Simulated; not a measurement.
# Ionising tellurium step by step, Te to Te¹²⁺

Aim: the successive ionisation energies of tellurium, each ion in the ground configuration that NIST lists, set against the tabulated values. Each value is a difference of total energies (Δ-SCF).

The numbers are computed with a radial shooting solver on a logarithmic mesh, Libxc functionals (scalar-relativistic Kohn-Sham, PBEsol, spin-polarised, spherical densities, point nucleus; open shells are filled with parallel spins first), except any that are marked as measured or tabulated.

### 1 The system

| Quantity | Value |
| --- | --- |
| element | tellurium (Z = 52) |
| charges | 0 to 12 |
| first configuration | [Kr] 4d10 5s2 5p4 |
| last configuration | [Kr] 4d4 |

Outer shells as boxes (Hund's rule):

Te
```
[Kr] core
4d [↑↓][↑↓][↑↓][↑↓][↑↓]
5s [↑↓]
5p [↑↓][↑ ][↑ ]
```

Te¹²⁺
```
[Kr] core
4d [↑ ][↑ ][↑ ][↑ ][  ]
```

### 2 Te, [Kr] 4d10 5s2 5p4

Input:

```text
Z 52
configuration [Kr] 4d10 5s2 5p4
relativity scalar-relativistic
functional pbe_sol,pbe_sol
spin polarised
nucleus point
c 137.035999084
```

### 3 Te⁺, [Kr] 4d10 5s2 5p3

Input:

```text
Z 52
configuration [Kr] 4d10 5s2 5p3
relativity scalar-relativistic
functional pbe_sol,pbe_sol
spin polarised
nucleus point
c 137.035999084
```

### 4 Te²⁺, [Kr] 4d10 5s2 5p2

Input:

```text
Z 52
configuration [Kr] 4d10 5s2 5p2
relativity scalar-relativistic
functional pbe_sol,pbe_sol
spin polarised
nucleus point
c 137.035999084
```

### 5 Te³⁺, [Kr] 4d10 5s2 5p1

Input:

```text
Z 52
configuration [Kr] 4d10 5s2 5p1
relativity scalar-relativistic
functional pbe_sol,pbe_sol
spin polarised
nucleus point
c 137.035999084
```

### 6 Te⁴⁺, [Kr] 4d10 5s2

Input:

```text
Z 52
configuration [Kr] 4d10 5s2
relativity scalar-relativistic
functional pbe_sol,pbe_sol
spin polarised
nucleus point
c 137.035999084
```

### 7 Te⁵⁺, [Kr] 4d10 5s1

Input:

```text
Z 52
configuration [Kr] 4d10 5s1
relativity scalar-relativistic
functional pbe_sol,pbe_sol
spin polarised
nucleus point
c 137.035999084
```

### 8 Te⁶⁺, [Kr] 4d10

Input:

```text
Z 52
configuration [Kr] 4d10
relativity scalar-relativistic
functional pbe_sol,pbe_sol
spin polarised
nucleus point
c 137.035999084
```

### 9 Te⁷⁺, [Kr] 4d9

Input: that of step 8 with these lines changed.

```diff
@@ -1,3 +1,3 @@
 Z 52
-configuration [Kr] 4d10
+configuration [Kr] 4d9
 relativity scalar-relativistic
```

### 10 Te⁸⁺, [Kr] 4d8

Input: that of step 9 with these lines changed.

```diff
@@ -1,3 +1,3 @@
 Z 52
-configuration [Kr] 4d9
+configuration [Kr] 4d8 5s0 5p0
 relativity scalar-relativistic
```

### 11 Te⁹⁺, [Kr] 4d7

Input:

```text
Z 52
configuration [Kr] 4d7
relativity scalar-relativistic
functional pbe_sol,pbe_sol
spin polarised
nucleus point
c 137.035999084
```

### 12 Te¹⁰⁺, [Kr] 4d6

Input: that of step 11 with these lines changed.

```diff
@@ -1,3 +1,3 @@
 Z 52
-configuration [Kr] 4d7
+configuration [Kr] 4d6
 relativity scalar-relativistic
```

### 13 Te¹¹⁺, [Kr] 4d5

Input: that of step 12 with these lines changed.

```diff
@@ -1,3 +1,3 @@
 Z 52
-configuration [Kr] 4d6
+configuration [Kr] 4d5
 relativity scalar-relativistic
```

### 14 Te¹²⁺, [Kr] 4d4

Input: that of step 13 with these lines changed.

```diff
@@ -1,3 +1,3 @@
 Z 52
-configuration [Kr] 4d5
+configuration [Kr] 4d4 5s0 5p0
 relativity scalar-relativistic
```

Before running it: what results should come out? Wanted: for each run, species; configuration; Δ-SCF; −ε(HOMO); NIST; error.

The runs gave:

| species | configuration | Δ-SCF (eV) | −ε(HOMO) (eV) | NIST (eV) | error (%) |
| --- | --- | --- | --- | --- | --- |
| Te | [Kr] 4d10 5s2 5p4 | 8.651 | 5.220 | 9.010 (exp.) | -4.0 |
| Te⁺ | [Kr] 4d10 5s2 5p3 | 18.766 | 14.545 | 18.6 (exp.) | +0.9 |
| Te²⁺ | [Kr] 4d10 5s2 5p2 | 27.597 | 23.102 | 27.84 (exp.) | -0.9 |
| Te³⁺ | [Kr] 4d10 5s2 5p1 | 36.807 | 32.172 | 37.416 (exp.) | -1.6 |
| Te⁴⁺ | [Kr] 4d10 5s2 | 58.741 | 53.315 | 59 (exp.) | -0.9 |
| Te⁵⁺ | [Kr] 4d10 5s1 | 71.399 | 65.748 | 69 (theory) | +3.3 |
| Te⁶⁺ | [Kr] 4d10 | 124.31 | 113.69 | 124.2 (exp.) | +0.1 |
| Te⁷⁺ | [Kr] 4d9 | 146.16 | 135.14 | 143 (theory) | +2.2 |
| Te⁸⁺ | [Kr] 4d8 | 168.77 | 157.39 | 167 (theory) | +1.1 |
| Te⁹⁺ | [Kr] 4d7 | 192.08 | 180.36 | 191 (theory) | +0.5 |
| Te¹⁰⁺ | [Kr] 4d6 | 215.99 | 203.99 | 215 (theory) | +0.5 |
| Te¹¹⁺ | [Kr] 4d5 | 247.56 | 234.82 | 245 (theory) | +1.0 |

**Reading.** Reference values: NIST Atomic Spectra Database (exp. measured, semi-emp. semi-empirical, theory a theoretical value adopted there). The steepest step, after dividing by the final charge, comes at Te⁶⁺ in [Kr] 4d10, where the value goes from 71.399 to 124.31 eV. There the highest level belongs to another shell. Against the measured or semi-empirical entries the Δ-SCF values err by -1.1 % on average (signed), at worst -4.0 % (Te). Minus the highest eigenvalue gives 60 to 95 % of the Δ-SCF value along the ladder. Open shells are spherical and high-spin; term and fine-structure splittings are not resolved. Spin-orbit splitting is averaged out at the scalar-relativistic level.

**Sources of the measured values.**

From NIST Atomic Spectra Database: ionisation energy of Te 9.00981 eV; ionisation energy of Te²⁺ 27.84 ± 0.04 eV; ionisation energy of Te³⁺ 37.4155 eV; ionisation energy of Te⁶⁺ 124.2 ± 0.06 eV.

Time and hardware: 13 timed runs behind this took 0.26 to 5.5 s of wall time each (median 0.28 s), on one thread (processor not recorded).
